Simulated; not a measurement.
# Te3Mo2S: properties of a relaxed candidate, part 2 of 3

The task, for Te3Mo2S: see whether it has a gap, which orbitals make up the states near it and how charge is shared, tighten the relaxation and compute its phonons.

DFT PBE, scalar-relativistic, plane waves, PAW. The steps go on from the part before.

**3. A stricter relaxation, on the response runs' mesh and smearing**

input.yaml reads:

```yaml
crystal:
  lattice:
    - [3.4539918619, 0.0, 0.0]
    - [-1.7269959309, 2.9912446969, 0.0]
    - [0.0, 0.0, 39.7003877324]
  atoms:
    - { symbol: Te, position: [0.3333333333, 0.6666666667, 0.7082477708] }
    - { symbol: Te, position: [0.6666666667, 0.3333333333, 0.0491537257] }
    - { symbol: Te, position: [0.6666666667, 0.3333333333, 0.4182078446] }
    - { symbol: Te, position: [0.6666666667, 0.3333333333, 0.1422842224] }
    - { symbol: Te, position: [0.6666666667, 0.3333333333, 0.5113486542] }
    - { symbol: Te, position: [0.3333333333, 0.6666666667, 0.6151661386] }
    - { symbol: Mo, position: [0.3333333333, 0.6666666667, 0.0956868492] }
    - { symbol: Mo, position: [0.3333333333, 0.6666666667, 0.4648003648] }
    - { symbol: Mo, position: [0.6666666667, 0.3333333333, 0.2807084469] }
    - { symbol: Mo, position: [0.6666666667, 0.3333333333, 0.661726106] }
    - { symbol: S, position: [0.3333333333, 0.6666666667, 0.3180628555] }
    - { symbol: S, position: [0.3333333333, 0.6666666667, 0.2433549913] }
basis:
  ecutwfc: 420
kpoints:
  mp_grid: { grid: [12, 12, 1] }
hamiltonian:
  xc: pbe
scf:
  occupations: { method: fermi_dirac, width: 0.15 }
output:
  forces: true
  stress: true
  eigenvalues: true
  write_density: true
  write_potential: true
  elf: true
  volumetric_format: npy
relax:
  adjacent_minimum: "off"
  f_tol: 0.001
  max_steps: 60
  cell: { stress_tol: 0.01 }
```

Launch:

```console
$ dft run input.yaml --threads 4 --pin off --max-ram 8192MiB --backend cpu --events-out ev --progress --plain --runs-dir out
```

What it wrote:

```text
Warning: RAYON_NUM_THREADS=4 ignored (pool sized by the plan → 4); use --threads N
band count auto-derived: 102 (N_el = 164.0; filled up to band 82; 99 by the electrons, moments and atoms)
Engine: dft, x86_64-unknown-linux-gnu
Pseudopotentials: kind: paw
Pseudopotential: Te, paw, valence charge 16, recommended cutoff 420 eV (normal), Te.paw
Pseudopotential: Mo, paw, valence charge 14, recommended cutoff 420 eV (normal), Mo.paw
Pseudopotential: S, paw, valence charge 6, recommended cutoff 420 eV (normal), S.paw
Functional definition: PBE
  parameter kappa = 0.804
  parameter beta = 0.06672455060314922
  exchange = pbe_x(kappa = kappa, mu = beta*pi^2/3)
  correlation = pbe_c(beta = beta)
Crystal: 12 atoms, lattice volume = 410.174 Å³
Basis set: ecut = 420 eV, 7933 PW (Γ), exchange–correlation on 48×48×540 points (8 copies of the dense FFT grid, shifted against one another)
Bands: 102, of which v1, the nominal top of the filled ones, is band 82 counted from 1 (81 counted from 0)
Symmetry: 6 space group operations
Space group: P3m1 (ITA 156), of the structure as read, at distance tolerance 7.4e-5 Å
k-points: 19 of 144 (time reversal used)
Non-local potential: Te, projectors of the file, l = 0: 2, l = 1: 2, l = 2: 2, l = 3: 2
Non-local potential: Mo, projectors of the file, l = 0: 3, l = 1: 2, l = 2: 2, l = 3: 1
Non-local potential: S, projectors of the file, l = 0: 2, l = 1: 2, l = 2: 2
PAW form: soft (Blöchl's): semilocal exchange-correlation on the pseudo side does not see the compensation charge
PAW one-centre angular grid: Te, 590 points (default); XC on 64 Gauss nodes
PAW one-centre angular grid: Mo, 590 points (default); XC on 64 Gauss nodes
PAW one-centre angular grid: S, 110 points (default); XC on 64 Gauss nodes
Initial density: superposition of atomic densities (neutral atoms: chi_scale 0, normalization atom), corrected by the library's trained network
Initial wavefunctions: pseudopotential atomic-orbital guess
Functional: x = pbe(κ = 0.804, μ = 0.2195149727645171), c = pbe(β = 0.06672455060314922)
SCF iter   1: F=—  HF=-63512.360371 eV  |F-HF|=—  |Δ(HF+E_count)|=         —  Δρ=4.43e-3  dr2=2.51e-1  ethr=1.77e-3  ⟨swp⟩=8.4  Hψ=8021  notcnv=0
preconditioner: auto → LDOS  [metal: Δε(μ)=0.082 eV  Ē_g=7.551 eV  σ=0.150 eV  W_gap=0.14  n_scr=106 (ndim 8)  ℏωp=15.6 eV  f_vac=0.309  D(μ)=0.79/eV (n_scr^D=6)  β→1.0]
SCF iter   2: F=—  HF=-63512.676229 eV  |F-HF|=—  |Δ(HF+E_count)|=   3.16e-1  Δρ=8.31e-3  dr2=4.13e0  ethr=1.53e-4  ⟨swp⟩=3.2  Hψ=4457  notcnv=0
SCF iter   3: F=—  HF=-63512.397878 eV  |F-HF|=—  |Δ(HF+E_count)|=   2.78e-1  Δρ=2.72e-3  dr2=4.31e-1  ethr=1.53e-4  ⟨swp⟩=3.6  Hψ=5043  notcnv=0
SCF iter   4: F=—  HF=-63512.375383 eV  |F-HF|=—  |Δ(HF+E_count)|=   2.25e-2  Δρ=1.79e-3  dr2=1.22e-1  ethr=1.53e-4  ⟨swp⟩=2.4  Hψ=2614  notcnv=0
SCF iter   5: F=—  HF=-63512.364922 eV  |F-HF|=—  |Δ(HF+E_count)|=   1.05e-2  Δρ=3.62e-4  dr2=3.37e-3  ethr=7.45e-5  ⟨swp⟩=1.8  Hψ=2061  notcnv=0
SCF iter   6: F=—  HF=-63512.364830 eV  |F-HF|=—  |Δ(HF+E_count)|=   9.13e-5  Δρ=1.71e-4  dr2=7.12e-4  ethr=2.05e-6  ⟨swp⟩=2.0  Hψ=2557  notcnv=0
SCF iter   7: F=—  HF=-63512.364816 eV  |F-HF|=—  |Δ(HF+E_count)|=   1.47e-5  Δρ=8.80e-5  dr2=2.15e-4  ethr=4.34e-7  ⟨swp⟩=2.1  Hψ=2520  notcnv=0
SCF iter   8: F=—  HF=-63512.364805 eV  |F-HF|=—  |Δ(HF+E_count)|=   1.04e-5  Δρ=2.96e-5  dr2=1.46e-5  ethr=1.31e-7  ⟨swp⟩=1.9  Hψ=2198  notcnv=0
SCF iter   9: F=—  HF=-63512.364554 eV  |F-HF|=—  |Δ(HF+E_count)|=   2.51e-4  Δρ=1.76e-5  dr2=3.31e-6  ethr=8.88e-9  ⟨swp⟩=2.0  Hψ=2583  notcnv=0
SCF iter  10: F=—  HF=-63512.364555 eV  |F-HF|=—  |Δ(HF+E_count)|=   9.88e-7  Δρ=8.00e-6  dr2=5.34e-7  ethr=2.02e-9  ⟨swp⟩=2.0  Hψ=2443  notcnv=0
SCF iter  11: F=-63512.364556 eV  HF=-63512.364555 eV  |F-HF|=1.78e-7  |Δ(HF+E_count)|=   3.71e-7  Δρ=4.27e-6  dr2=8.47e-8  ethr=6.10e-11  ⟨swp⟩=11.9  Hψ=14696  notcnv=0
SCF 1 converged in 11 iterations: F = -63512.364556 eV  dr2 = 8.47e-8
relax step   1: F+E_penalty+E_count = -63512.36455565 eV  Δ(F+E_penalty+E_count) = +0.000e0 eV  max|allowed force component| = 6.926e-2 eV/Å  Δτ_max = 0.0000 Å  P = +0.025 GPa  Ω = 410.174 Å³  (11 SCF iters, dr2 threshold 1.00e-7 eV, accepted)
[... from here on, the SCF cycles and remarks between the steps are left out ...]
relax step   2: F+E_penalty+E_count = -63512.36401726 eV  Δ(F+E_penalty+E_count) = +5.384e-4 eV  max|allowed force component| = 7.784e-2 eV/Å  Δτ_max = 0.0274 Å  P = -0.156 GPa  Ω = 411.051 Å³  energy of the carried Pulay correction = -1.072e-4 eV  (8 SCF iters, dr2 threshold 3.00e-7 eV, rejected (line search))
relax step   3: F+E_penalty+E_count = -63512.36529340 eV  Δ(F+E_penalty+E_count) = -7.378e-4 eV  max|allowed force component| = 4.415e-3 eV/Å  Δτ_max = 0.0133 Å  P = -0.014 GPa  Ω = 409.895 Å³  energy of the carried Pulay correction = +3.410e-5 eV  (15 SCF iters, accepted)
relax step   4: F+E_penalty+E_count = -63512.36571694 eV  Δ(F+E_penalty+E_count) = -4.235e-4 eV  max|allowed force component| = 1.423e-2 eV/Å  Δτ_max = 0.0243 Å  P = -0.024 GPa  Ω = 409.336 Å³  energy of the carried Pulay correction = +1.026e-4 eV  (11 SCF iters, dr2 threshold 5.48e-9 eV, accepted)
relax step   5: F+E_penalty+E_count = -63512.36683755 eV  Δ(F+E_penalty+E_count) = -1.121e-3 eV  max|allowed force component| = 3.555e-2 eV/Å  Δτ_max = 0.1177 Å  P = -0.012 GPa  Ω = 405.855 Å³  energy of the carried Pulay correction = +5.308e-4 eV  (12 SCF iters, dr2 threshold 1.27e-8 eV, accepted)
relax step   6: F+E_penalty+E_count = -63512.36687781 eV  Δ(F+E_penalty+E_count) = -4.026e-5 eV  max|allowed force component| = 7.833e-3 eV/Å  Δτ_max = 0.0181 Å  P = -0.011 GPa  Ω = 406.423 Å³  energy of the carried Pulay correction = +4.606e-4 eV  (9 SCF iters, dr2 threshold 7.90e-8 eV, accepted)
relax step   7: F+E_penalty+E_count = -63512.36692540 eV  Δ(F+E_penalty+E_count) = -4.759e-5 eV  max|allowed force component| = 8.535e-4 eV/Å  Δτ_max = 0.0038 Å  P = -0.003 GPa  Ω = 406.174 Å³  energy of the carried Pulay correction = +4.914e-4 eV  (9 SCF iters, dr2 threshold 3.83e-9 eV, accepted)
relax step   8: F+E_penalty+E_count = -63512.36694118 eV  Δ(F+E_penalty+E_count) = -1.577e-5 eV  max|allowed force component| = 6.146e-4 eV/Å  Δτ_max = 0.0025 Å  P = +0.000 GPa  Ω = 406.067 Å³  energy of the carried Pulay correction = +5.046e-4 eV  (13 SCF iters, accepted)
relax step   9: F+E_penalty+E_count = -63512.36696066 eV  Δ(F+E_penalty+E_count) = -1.949e-5 eV  max|allowed force component| = 1.172e-3 eV/Å  Δτ_max = 0.0045 Å  P = +0.001 GPa  Ω = 405.929 Å³  energy of the carried Pulay correction = +5.217e-4 eV  (14 SCF iters, accepted)
relax step  10: F+E_penalty+E_count = -63512.36696508 eV  Δ(F+E_penalty+E_count) = -4.414e-6 eV  max|allowed force component| = 4.558e-4 eV/Å  Δτ_max = 0.0018 Å  P = +0.001 GPa  Ω = 405.898 Å³  energy of the carried Pulay correction = +5.254e-4 eV  (11 SCF iters, accepted)
relax step  11: F+E_penalty+E_count = -63512.36642496 eV  Δ(F+E_penalty+E_count) = +5.401e-4 eV  max|allowed force component| = 4.568e-4 eV/Å  Δτ_max = 0.0000 Å  P = +0.001 GPa  Ω = 405.898 Å³  stress off target by 1.37e-3 GPa  SCF on the basis re-selected at this cell (its energy is not comparable with the rows above)  (9 SCF iters)
basis re-selected at this cell: Δ(F+E_penalty+E_count) = +5.401e-4 eV, ΔP = +0.000 GPa vs the last step (what re-selecting the basis moved, of the pressure what is left beyond the Pulay correction that the steps carried, after the strain that the cell walked since its last selection, with what the two solves' SCF thresholds leave and, on support functions, any second-order correction that the steps lacked; it is no measure of the basis error at this ecutwfc). This SCF's stress stands 1.37e-3 GPa from its target on what of the cell is left free (relax.cell.stress_tol is 1.00e-2 GPa) and its largest allowed force component is 4.57e-4 eV/Å (relax.f_tol is 1.00e-3 eV/Å): within both
WARN: The output density's exchange-correlation potential varies sharply where the density is thin. Do not read a vacuum level from v_tot or v_xc, or from such a field of the output density. On a cell that repeats whose density bears no net charge and no dipole along the vacuum's axis use v_es (v_loc + v_h of the components); under efield.dipole_correction with no amplitude use v_es + v_field, which holds any external_charges[].barrier, or the levels of the report's work_function block, which leave it out; under a non-zero efield.amplitude the vacuum is tilted and has no level; on a cell that repeats and bears such a dipole with no correction it is tilted too, and efield.dipole_correction with no amplitude gives each side of its ramp a level where efield: is served; in a cell that repeats whose density bears a net charge (total_charge, or a fill off its count) it is curved and has none; of a slab under crystal.periodic whose density bears no net charge use v_es, which has a level on each side, short of where the two are joined; of another it falls or rises all the way out and has none; of a slab beside external_charges read slab_vacuum_level instead, which it has where they leave it neutral. The grid or the basis barely resolves most such structure, and the values can differ between equally converged runs; as a rule a tighter scf.convergence.dr2_threshold does not remove it. Where the density itself ripples (under the LDA too) a higher basis.ecutwfc lessens it. The files hold the spikes' plane waves up to the density's cutoff. Files: v_tot_of_output_density and the like, and their columns of v_z.tsv (output.write_potential); v_xc_of_output_density and the like, and their columns of v_comp_z.tsv (output.write_potential_components). Measured: with its Gaussian average of σ = 0.25 Å subtracted twice, the exchange-correlation potential is over 0.1 eV at 747 of the grid points where the equally averaged density (valence and model cores) is under 1e-3 e/Å³, and 0.966 eV at the most among them, at an averaged density of 8.0e-8 e/Å³. See output.write_potential in the manual, Limitations
SCF converged after 9 iterations
Free energy (F): -63512.366425 eV
Harris-Foulkes:  -63512.366425 eV  (|F-HF|=5.82e-11)
Internal energy: -63512.256035 eV  (E = F + TS)
E sigma→0 (E₀):  -63512.311230 eV
Entropy (-TS):   -0.110390 eV (-9.199 meV/atom)
Fermi energy:    7.151233 eV
--- Per-component energies (eV) ---
  E_band       = -2741.701883
  E_kinetic    = 3062.475070
  E_local      = -102927.763016  (includes V_loc(G=0)·N_el)
  E_nonlocal   = -1230.087564
  E_hartree    = 51469.048481
  E_xc         = -1673.977824
  E_vxc        = -1715.977085  (∫ρ·V_xc dr)
  E_paw        = -41982.053987  (= ΣΔE_a)
  E_vpaw       = -2868.445491  (= ΣTr[D̂ρ^β])
  E_aug_tail   = -0.000835  (compensation charges beyond the density's cutoff)
  E_ewald      = 29770.103640
  E_smearing   = -0.110390  (= −TS)
  E_closure    = -0.000000  (closes the sum)
  Σ components = -63512.366425   (vs F -63512.366425, Δ=0.00e0)
--- Forces (eV/Å), atoms counted from 1 ---
  atom   1  Te     0.00000000    -0.00000000     0.00007283
  atom   2  Te    -0.00000000     0.00000000    -0.00007433
  atom   3  Te    -0.00000000     0.00000000    -0.00010988
  atom   4  Te    -0.00000000     0.00000000     0.00011158
  atom   5  Te    -0.00000000     0.00000000     0.00002827
  atom   6  Te     0.00000000    -0.00000000    -0.00007143
  atom   7  Mo     0.00000000     0.00000000    -0.00012664
  atom   8  Mo     0.00000000    -0.00000000     0.00011603
  atom   9  Mo     0.00000000     0.00000000     0.00002266
  atom  10  Mo    -0.00000000     0.00000000     0.00004172
  atom  11  S      0.00000000    -0.00000000    -0.00045676
  atom  12  S      0.00000000    -0.00000000     0.00044600
  max |Σ_I F_I| component: 2.95e-8 eV/Å
--- Stress (GPa, compression-positive) ---
        0.001368       0.000000      -0.000000
        0.000000       0.001368      -0.000000
       -0.000000      -0.000000       0.000208
  P = ⅓ Tr σ = 0.0010 GPa (0.010 kbar)
--- Band table (eV; the first three rows and the last of 19) ---
  k-point 0: bands = ["-54.7665", "-53.9835", "-53.8573", "-53.8422", "-29.9274", "-29.9274", "-29.9179", "-29.9179", "-29.8526", "-29.8526", "-29.8425", "-29.8425", "-29.8313", "-29.8243", "-29.8125", "-29.8125", "-29.7917", "-29.7917", "-29.7734", "-29.7734", "-29.7591", "-29.7591", "-29.7384", "-29.7384", "-29.7189", "-29.7158", "-29.7158", "-29.6963", "-29.6963", "-29.6953", "-29.6821", "-29.6821", "-29.6763", "-29.6622", "-28.7945", "-28.7945", "-28.7502", "-28.1805", "-28.0512", "-28.0355", "-27.9732", "-27.9732", "-27.8479", "-27.8479", "-27.8330", "-27.8330", "-7.2689", "-6.1898", "-6.0515", "-6.0340", "-5.8330", "-5.3284", "-5.1752", "-5.1637", "1.1922", "1.4187", "1.6768", "1.7642", "3.2737", "3.2737", "4.2527", "4.3753", "4.3753", "4.5915", "4.9188", "5.1779", "5.1779", "5.3101", "5.3101", "5.3253", "5.3253", "5.4840", "5.8953", "5.9469", "5.9469", "6.0804", "6.0804", "6.0961", "6.0961", "6.1294", "6.2803", "7.0404", "8.5062", "8.5062", "8.9197", "8.9197", "9.9910", "9.9910", "10.1229", "10.1229", "10.1424", "10.1424", "10.2405", "10.2405", "10.3752", "10.3752", "10.3911", "10.3911", "10.8048", "11.0127", "11.1382", "12.1911"]
[... 3 lines left out ...]
--- Relaxed structure (10 steps of the walk, 9 accepted, 1 SCFs on fresh bases) ---
  F+E_penalty+E_count = -63512.36642496 eV   max|allowed force component| = 4.568e-4 eV/Å   (the final SCF, on the basis selected at the relaxed cell)
  cell:  # Å, volume = 405.8983 Å³
    - [3.4563136444909603, -2.8886998989303614e-11, -2.8987354093972152e-18]
    - [-1.7281568222204633, 2.993255419590392, 1.4815889105499933e-18]
    - [-3.331823706811357e-17, 4.276461794219065e-19, 39.23379204288089]
  atoms:
    - { symbol: Te, position: [0.33333333333333315, 0.6666666666666666, 0.7082232629355497] }
    - { symbol: Te, position: [0.6666666666666665, 0.3333333333333333, 0.05158411854928761] }
    - { symbol: Te, position: [0.6666666666666665, 0.3333333333333333, 0.4153088678651258] }
    - { symbol: Te, position: [0.6666666666666665, 0.3333333333333333, 0.1458519303906831] }
    - { symbol: Te, position: [0.6666666666666665, 0.3333333333333333, 0.5095838943098125] }
    - { symbol: Te, position: [0.33333333333333315, 0.6666666666666666, 0.6140331790015686] }
    - { symbol: Mo, position: [0.33333333333333315, 0.6666666666666666, 0.09866342358270573] }
    - { symbol: Mo, position: [0.33333333333333315, 0.6666666666666666, 0.462493357872991] }
    - { symbol: Mo, position: [0.6666666666666665, 0.3333333333333333, 0.2806181029914089] }
    - { symbol: Mo, position: [0.6666666666666665, 0.3333333333333333, 0.6611520330727092] }
    - { symbol: S, position: [0.33333333333333315, 0.6666666666666666, 0.31827153678108844] }
    - { symbol: S, position: [0.33333333333333315, 0.6666666666666666, 0.24296426264706986] }
```

Run time: 6.5 min. Hardware: 4 threads of AMD EPYC 7R43 (Zen 3), shared host; peak memory 1.6 GiB.

Relaxation path:

```csv
step,E - E(step 1) (eV/cell),largest force component (eV/Å),pressure (GPa),volume (Å³)
1,0.0000,0.0693,0.02,410.17
2,0.0005,0.0778,-0.16,411.05
3,-0.0007,0.0044,-0.01,409.90
4,-0.0012,0.0142,-0.02,409.34
5,-0.0023,0.0355,-0.01,405.85
6,-0.0023,0.0078,-0.01,406.42
7,-0.0024,0.0009,0.00,406.17
8,-0.0024,0.0006,0.00,406.07
9,-0.0024,0.0012,0.00,405.93
10,-0.0024,0.0005,0.00,405.90
11,-0.0019,0.0005,0.00,405.90
```

Step 1 is the start. Step 11 repeats the geometry before it on a plane-wave basis chosen anew for that cell, so its energy need not be comparable with the rows above. Step 2 was tried and not accepted.

|  | before | after | change |
| --- | --- | --- | --- |
| a (Å) | 3.454 | 3.456 | +0.1 % |
| b (Å) | 3.454 | 3.456 | +0.1 % |
| c (Å) | 39.700 | 39.234 | -1.2 % |
| volume (Å³/atom) | 34.18 | 33.82 | -1.0 % |
| shortest distance (Å) | 2.485 | 2.483 | -0.1 % |
| space group (0.01 Å) | P3m1 | P3m1 | same |

Forces and stress were held to the start's 6 operations: a distortion of lower symmetry was not tested.

Density in a lattice plane of the grid's cell (edges 3.46 and 39.23 Å, at 0.667 of the third edge), which holds Te and Mo and S.

Ten even steps from ' ' (0.00 e/Å³) to '@' (11.81 e/Å³):
```
            
            
            
            
            
  ::@@::    
            
  ..==..    
            
            
  ..==..    
            
            
            
            
            
            
  --++--    
            
            
```
Columns run along the first of these edges and rows up along the second, over one cell in 6 and 20 even steps from the bottom left corner. Atoms in the plane (fractional): Te at (0.33, 0.71), Te at (0.33, 0.61), Mo at (0.33, 0.10), Mo at (0.33, 0.46), S at (0.33, 0.32), S at (0.33, 0.24).

ELF in the same plane.

Values, 12 rows by 6 columns:
```
0.00 0.00 0.00 0.00 0.00 0.00
0.00 0.00 0.00 0.00 0.00 0.00
0.31 0.79 0.85 0.79 0.31 0.03
0.18 0.25 0.25 0.25 0.18 0.26
0.48 0.81 0.78 0.80 0.48 0.05
0.57 0.39 0.22 0.39 0.57 0.48
0.53 0.40 0.21 0.40 0.53 0.48
0.58 0.90 0.88 0.89 0.58 0.05
0.65 0.79 0.10 0.79 0.65 0.13
0.62 0.17 0.04 0.17 0.62 0.70
0.25 0.49 0.70 0.49 0.25 0.45
0.13 0.02 0.00 0.02 0.13 0.28
```
Columns run along the first of these edges and rows up along the second, over one cell in 6 and 12 even steps from the bottom left corner. Atoms in the plane (fractional): Te at (0.33, 0.71), Te at (0.33, 0.61), Mo at (0.33, 0.10), Mo at (0.33, 0.46), S at (0.33, 0.32), S at (0.33, 0.24).

Both are smooth fields of the valence electrons: close to the nuclei they are not physical.

The highest ELF values outside the cores: 0.95 beside S, off the lines to its neighbours, 1.0 Å from S; 0.87 on the S–Mo line, 0.9 Å from S; 0.87 in the shell around S, 0.7 Å from S.

(Part 2 of 3 ends here.)
